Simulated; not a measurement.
# BGeO (doublet): trial inputs and their diagnosis

3 inputs are run for BGeO (doublet) as typed; the log has to tell whether the result can be used and what must change.

Method: the settings change from run to run; program: unnamed code, Gaussian basis.

26 further runs of the same task are left out: 6 for a known fault of the program, 9 that didn't finish, 11 set aside as unsound or not needed.

## (1) What is computed

The geometry is a PBE0/def2-TZVP stationary point (not a proven minimum). No spin-orbit coupling is included. The filled d shell of Ge may be among the frozen orbitals whatever the setting's name suggests; the logs give the count.

3 atoms, charge 0, spin multiplicity 2.

Atoms are counted from 1 here; the program's logs count them from 0.

Bond lengths: B1–O2 1.282 Å, O2–Ge3 1.826 Å. Angles: B1–O2–Ge3 180.0°.

As a file:

```xyz
3
charge 0, multiplicity 2
B     0.0000    0.0000   -1.4638
O     0.0000    0.0000   -0.1813
Ge    0.0000    0.0000    1.6451
```

## (2) Attempt 1

in.yaml

```yaml
crystal:
  periodic: [false, false, false]
  atoms:
    - {symbol: B, position_ang: [0.000000, 0.000000, -1.463800]}
    - {symbol: O, position_ang: [0.000000, 0.000000, -0.181300]}
    - {symbol: Ge, position_ang: [0.000000, 0.000000, 1.645100]}
basis:
  gaussian: {orbitals: STO-3G, point_charges: [{charge: -0.50, position_ang: [3.773, -0.739, -0.118]}]}
magnetization: {spin_polarized: false, initial_magnetization: 1}
correlation: {method: fic_mrcisd_q, electrons: outside_noble_gas}
accuracy: high
scf: {lower_state_search: off}
```

Started as:

```sh
dft run in.yaml --threads 1 --pin off --events-out ev --progress --plain --max-ram 2393MiB
```

The program printed:

```text
Error: this correlation method needs an active space: name one as the reference
```

Wall time 0.03 s (1 thread of Arm Neoverse V2, shared host).

What is wrong: The run was refused. This method needs an active space and has none. Cure: add an active_space block.

## (3) Attempt 2

in.yaml

```yaml
crystal:
  periodic: [false, false, false]
  atoms:
    - {symbol: B, position_ang: [0.000000, 0.000000, -1.463800]}
    - {symbol: O, position_ang: [0.000000, 0.000000, -0.181300]}
    - {symbol: Ge, position_ang: [0.000000, 0.000000, 1.645100]}
basis:
  gaussian: {orbitals: cc-pVDZ}
magnetization: {spin_polarized: false, initial_magnetization: 1}
correlation: {active_space: {ras: {orbitals: [6, 1, 32], electrons: 14, max_holes: 2, max_particles: 2}, fixed_orbitals: true}}
output: {forces: true}
```

Same command.

The program printed:

```text
Functional definition: HF
  name "HF"
  cite "Fock, Z. Phys. 61, 126 (1930) doi:10.1007/BF01340294"
  parent pbe
  exchange = exact_x
  correlation = 0
589 factors; integrals over basis functions are off by at most 7.6e-4 eV
mean field evaluation 1: about -59178.7820 eV, gradient 3.1e1 eV
mean field evaluation 2: about -59178.8540 eV, gradient 3.2e1 eV
mean field evaluation 4: about -59180.9858 eV, gradient 2.3e0 eV
mean field evaluation 8: about -59181.0179 eV, gradient 1.3e-1 eV
mean field evaluation 16: about -59180.7562 eV, gradient 4.3e0 eV
mean field -59181.01802416 eV, -2174.8622980530 hartree, gradient 1.3e-6 eV, S^2 0.750000; 3 other end points of the search recorded, 0 dependent functions left out
reference -59181.01802416 eV, -2174.8622980530 hartree; 23, 22 occupied and 32, 33 virtual orbitals, 589 factors
Error: 14 electrons in 39 orbitals form no window around the highest filled level of the reference
```

Wall time 0.78 s (1 thread of Arm Neoverse V2, shared host).

Diagnosis: The run stopped with an error. The electron count of the restricted space is wrong. Fix: count the correlated electrons again.

## (4) Attempt 3

in.yaml

```yaml
crystal:
  periodic: [false, false, false]
  atoms:
    - {symbol: B, position_ang: [0.000000, 0.000000, -2.766143]}
    - {symbol: O, position_ang: [0.000000, 0.000000, -0.342603]}
    - {symbol: Ge, position_ang: [0.000000, 0.000000, 3.108745]}
basis:
  gaussian: {orbitals: cc-pVDZ}
magnetization: {spin_polarized: true, initial_magnetization: 1}
correlation: {method: bccd, electrons: outside_noble_gas}
```

Launched as before.

The program printed:

```text
Functional definition: HF
  name "HF"
  cite "Fock, Z. Phys. 61, 126 (1930) doi:10.1007/BF01340294"
  parent pbe
  exchange = exact_x
  correlation = 0
591 factors; integrals over basis functions are off by at most 8.5e-4 eV
mean field evaluation 1: about -59155.4844 eV, gradient 4.6e1 eV
mean field evaluation 2: about -59155.5016 eV, gradient 4.7e1 eV
mean field evaluation 4: about -59160.4280 eV, gradient 3.6e1 eV
mean field evaluation 8: about -59169.3649 eV, gradient 3.4e0 eV
mean field evaluation 16: about -59171.7287 eV, gradient 1.5e0 eV
mean field evaluation 32: about -59173.5507 eV, gradient 5.2e-1 eV
mean field evaluation 64: about -59174.1128 eV, gradient 4.5e0 eV
mean field evaluation 96: about -59174.1880 eV, gradient 3.4e-1 eV
mean field evaluation 128: about -59169.4821 eV, gradient 1.8e-2 eV
mean field evaluation 160: about -59171.7297 eV, gradient 2.0e0 eV
mean field evaluation 192: about -59171.4181 eV, gradient 6.7e-1 eV
mean field evaluation 224: about -59173.5651 eV, gradient 1.2e-2 eV
mean field evaluation 256: about -59171.9059 eV, gradient 1.6e1 eV
mean field evaluation 288: about -59174.1378 eV, gradient 9.6e-1 eV
mean field evaluation 320: about -59173.8708 eV, gradient 1.8e-5 eV
mean field evaluation 352: about -59173.9948 eV, gradient 2.6e-6 eV
mean field evaluation 384: about -59174.3355 eV, gradient 1.1e-6 eV
mean field evaluation 416: about -59174.1752 eV, gradient 2.5e-2 eV
mean field evaluation 448: about -59173.9882 eV, gradient 4.1e-2 eV
mean field evaluation 480: about -59173.9474 eV, gradient 1.6e-1 eV
mean field evaluation 512: about -59174.0540 eV, gradient 4.7e0 eV
mean field evaluation 544: about -59174.1723 eV, gradient 9.8e-2 eV
mean field evaluation 576: about -59174.1347 eV, gradient 1.2e-1 eV
mean field evaluation 608: about -59173.9509 eV, gradient 4.1e0 eV
mean field evaluation 640: about -59174.1936 eV, gradient 9.0e-2 eV
mean field evaluation 672: about -59171.6269 eV, gradient 1.3e0 eV
mean field evaluation 704: about -59173.1545 eV, gradient 1.5e-1 eV
mean field evaluation 736: about -59173.1602 eV, gradient 1.0e-1 eV
mean field evaluation 768: about -59171.8217 eV, gradient 1.5e1 eV
mean field evaluation 800: about -59174.3591 eV, gradient 8.8e-2 eV
mean field evaluation 832: about -59174.3761 eV, gradient 2.6e-2 eV
mean field evaluation 864: about -59173.9684 eV, gradient 4.8e-1 eV
mean field evaluation 896: about -59174.0631 eV, gradient 1.4e-1 eV
mean field evaluation 928: about -59174.3460 eV, gradient 6.4e-2 eV
mean field evaluation 960: about -59172.7230 eV, gradient 1.2e1 eV
mean field evaluation 992: about -59174.0233 eV, gradient 2.1e0 eV
mean field evaluation 1024: about -59174.0143 eV, gradient 5.2e-2 eV
mean field evaluation 1056: about -59174.2736 eV, gradient 3.4e-3 eV
mean field evaluation 1088: about -59170.1732 eV, gradient 1.7e1 eV
mean field evaluation 1120: about -59173.9948 eV, gradient 2.7e-3 eV
mean field evaluation 1152: about -59174.3762 eV, gradient 5.5e-4 eV
mean field evaluation 1184: about -59174.1245 eV, gradient 3.1e-1 eV
mean field evaluation 1216: about -59174.3348 eV, gradient 1.9e-1 eV
mean field evaluation 1248: about -59174.3173 eV, gradient 6.4e-2 eV
mean field evaluation 1280: about -59174.1883 eV, gradient 1.5e-2 eV
mean field evaluation 1312: about -59174.0581 eV, gradient 1.8e-1 eV
mean field evaluation 1344: about -59173.3639 eV, gradient 1.6e-1 eV
mean field evaluation 1376: about -59172.6525 eV, gradient 9.7e-1 eV
mean field evaluation 1408: about -59173.4054 eV, gradient 3.6e0 eV
mean field evaluation 1440: about -59173.0364 eV, gradient 3.1e0 eV
mean field evaluation 1472: about -59172.9965 eV, gradient 2.6e-1 eV
mean field evaluation 1504: about -59173.1621 eV, gradient 1.5e-2 eV
mean field evaluation 1536: about -59172.9975 eV, gradient 8.8e-4 eV
mean field evaluation 1568: about -59172.4348 eV, gradient 2.8e0 eV
mean field evaluation 1600: about -59172.4643 eV, gradient 5.9e-1 eV
mean field evaluation 1632: about -59172.1225 eV, gradient 7.2e-2 eV
mean field evaluation 1664: about -59171.8531 eV, gradient 9.0e-2 eV
mean field evaluation 1696: about -59171.3187 eV, gradient 1.2e0 eV
mean field evaluation 1728: about -59171.5380 eV, gradient 3.1e-1 eV
mean field evaluation 1760: about -59170.8448 eV, gradient 7.0e-3 eV
mean field evaluation 1792: about -59172.0772 eV, gradient 1.3e1 eV
mean field evaluation 1824: about -59174.1938 eV, gradient 3.6e-3 eV
mean field evaluation 1856: about -59174.0412 eV, gradient 1.1e-2 eV
mean field evaluation 1888: about -59174.0390 eV, gradient 1.1e-2 eV
mean field evaluation 1920: about -59174.2799 eV, gradient 2.3e-2 eV
mean field evaluation 1952: about -59174.1193 eV, gradient 1.7e-1 eV
mean field evaluation 1984: about -59173.8461 eV, gradient 5.4e0 eV
mean field evaluation 2016: about -59174.0804 eV, gradient 1.4e-3 eV
mean field evaluation 2048: about -59173.8886 eV, gradient 2.2e-2 eV
mean field evaluation 2080: about -59173.8879 eV, gradient 8.6e-2 eV
mean field evaluation 2112: about -59173.4794 eV, gradient 3.3e-1 eV
mean field evaluation 2144: about -59173.4963 eV, gradient 4.7e0 eV
mean field evaluation 2176: about -59173.7595 eV, gradient 1.8e-4 eV
mean field evaluation 2208: about -59174.2812 eV, gradient 4.7e-1 eV
mean field evaluation 2240: about -59170.7992 eV, gradient 1.4e1 eV
mean field evaluation 2272: about -59173.8708 eV, gradient 7.9e-3 eV
mean field evaluation 2304: about -59174.3355 eV, gradient 6.1e-4 eV
mean field evaluation 2336: about -59174.3749 eV, gradient 4.2e-1 eV
mean field evaluation 2368: about -59174.0364 eV, gradient 2.0e-1 eV
mean field evaluation 2400: about -59174.1824 eV, gradient 2.0e-1 eV
mean field evaluation 2432: about -59174.1299 eV, gradient 2.6e-1 eV
mean field evaluation 2464: about -59174.0341 eV, gradient 2.4e-1 eV
mean field evaluation 2496: about -59173.5815 eV, gradient 3.5e-1 eV
mean field evaluation 2528: about -59173.1699 eV, gradient 8.4e-2 eV
mean field evaluation 2560: about -59173.3642 eV, gradient 4.6e-2 eV
mean field evaluation 2592: about -59173.1621 eV, gradient 3.3e-2 eV
mean field evaluation 2624: about -59173.1621 eV, gradient 2.7e-4 eV
mean field evaluation 2656: about -59173.1264 eV, gradient 2.0e-4 eV
mean field evaluation 2688: about -59172.5053 eV, gradient 5.7e-1 eV
mean field evaluation 2720: about -59172.0257 eV, gradient 1.4e-2 eV
mean field evaluation 2752: about -59171.8545 eV, gradient 4.5e-3 eV
mean field evaluation 2784: about -59171.7459 eV, gradient 7.4e-2 eV
mean field evaluation 2816: about -59171.3144 eV, gradient 1.1e0 eV
mean field evaluation 2848: about -59171.3799 eV, gradient 5.9e-2 eV
mean field evaluation 2880: about -59173.6610 eV, gradient 5.4e0 eV
mean field evaluation 2912: about -59170.1271 eV, gradient 1.3e1 eV
mean field evaluation 2944: about -59173.9883 eV, gradient 1.7e-3 eV
mean field evaluation 2976: about -59173.9088 eV, gradient 4.9e-1 eV
mean field evaluation 3008: about -59174.1128 eV, gradient 7.9e-2 eV
mean field evaluation 3040: about -59174.1330 eV, gradient 3.0e-3 eV
mean field evaluation 3072: about -59173.8528 eV, gradient 1.8e-2 eV
mean field evaluation 3104: about -59173.6715 eV, gradient 3.6e-3 eV
mean field evaluation 3136: about -59173.6856 eV, gradient 2.5e-3 eV
mean field evaluation 3168: about -59173.6715 eV, gradient 8.7e-4 eV
mean field evaluation 3200: about -59173.6070 eV, gradient 2.3e-3 eV
mean field evaluation 3232: about -59173.5666 eV, gradient 7.6e-4 eV
mean field evaluation 3264: about -59173.2879 eV, gradient 1.4e-3 eV
mean field evaluation 3296: about -59173.0026 eV, gradient 5.5e-3 eV
mean field evaluation 3328: about -59172.9180 eV, gradient 2.4e-3 eV
mean field evaluation 3360: about -59172.7708 eV, gradient 2.8e-3 eV
mean field evaluation 3392: about -59172.6098 eV, gradient 6.8e-4 eV
mean field evaluation 3424: about -59172.4425 eV, gradient 8.2e-4 eV
mean field evaluation 3456: about -59172.2928 eV, gradient 1.7e-3 eV
mean field evaluation 3488: about -59171.5405 eV, gradient 3.4e-3 eV
mean field evaluation 3520: about -59171.4003 eV, gradient 4.8e-1 eV
mean field evaluation 3552: about -59172.4768 eV, gradient 9.5e0 eV
mean field evaluation 3584: about -59171.4525 eV, gradient 7.4e-1 eV
mean field evaluation 3616: about -59174.2619 eV, gradient 1.7e0 eV
mean field evaluation 3648: about -59174.1634 eV, gradient 2.8e-1 eV
mean field evaluation 3680: about -59174.1108 eV, gradient 4.0e-1 eV
mean field evaluation 3712: about -59173.8235 eV, gradient 3.7e0 eV
mean field evaluation 3744: about -59173.9848 eV, gradient 9.3e-1 eV
mean field evaluation 3776: about -59173.9388 eV, gradient 3.9e-2 eV
mean field evaluation 3808: about -59173.1640 eV, gradient 2.0e-2 eV
mean field evaluation 3840: about -59173.8485 eV, gradient 5.2e-1 eV
mean field evaluation 3872: about -59173.7399 eV, gradient 2.7e-1 eV
mean field evaluation 3904: about -59173.6713 eV, gradient 3.0e-1 eV
Error: SIGTERM received: run cancelled behind 3924 evaluations of the mean field
```

Run time: 79 s. Hardware: 1 thread of Arm Neoverse V2, shared host.

**Diagnosis.** The run was cut at its time limit. The coordinates are scaled by the bohr-ångström factor. The shortest distance is 2.42 Å, against 1.28 Å in the geometry of step 1. Cure: restore the coordinates in ångström.

## (5) Summary

```csv
attempt,level,ended,cause,time
1,'fic_mrcisd_q'/STO-3G,refused,this method needs an active space and has none,0.03 s
2,CISD/cc-pVDZ,stopped by an error,the electron count of the restricted space is wrong,0.78 s
3,BCCD on UHF/cc-pVDZ,cut at its time limit,the coordinates are scaled by the bohr-ångström factor,79 s
```

1 refused, 1 stopped by an error, 1 cut at its time limit.
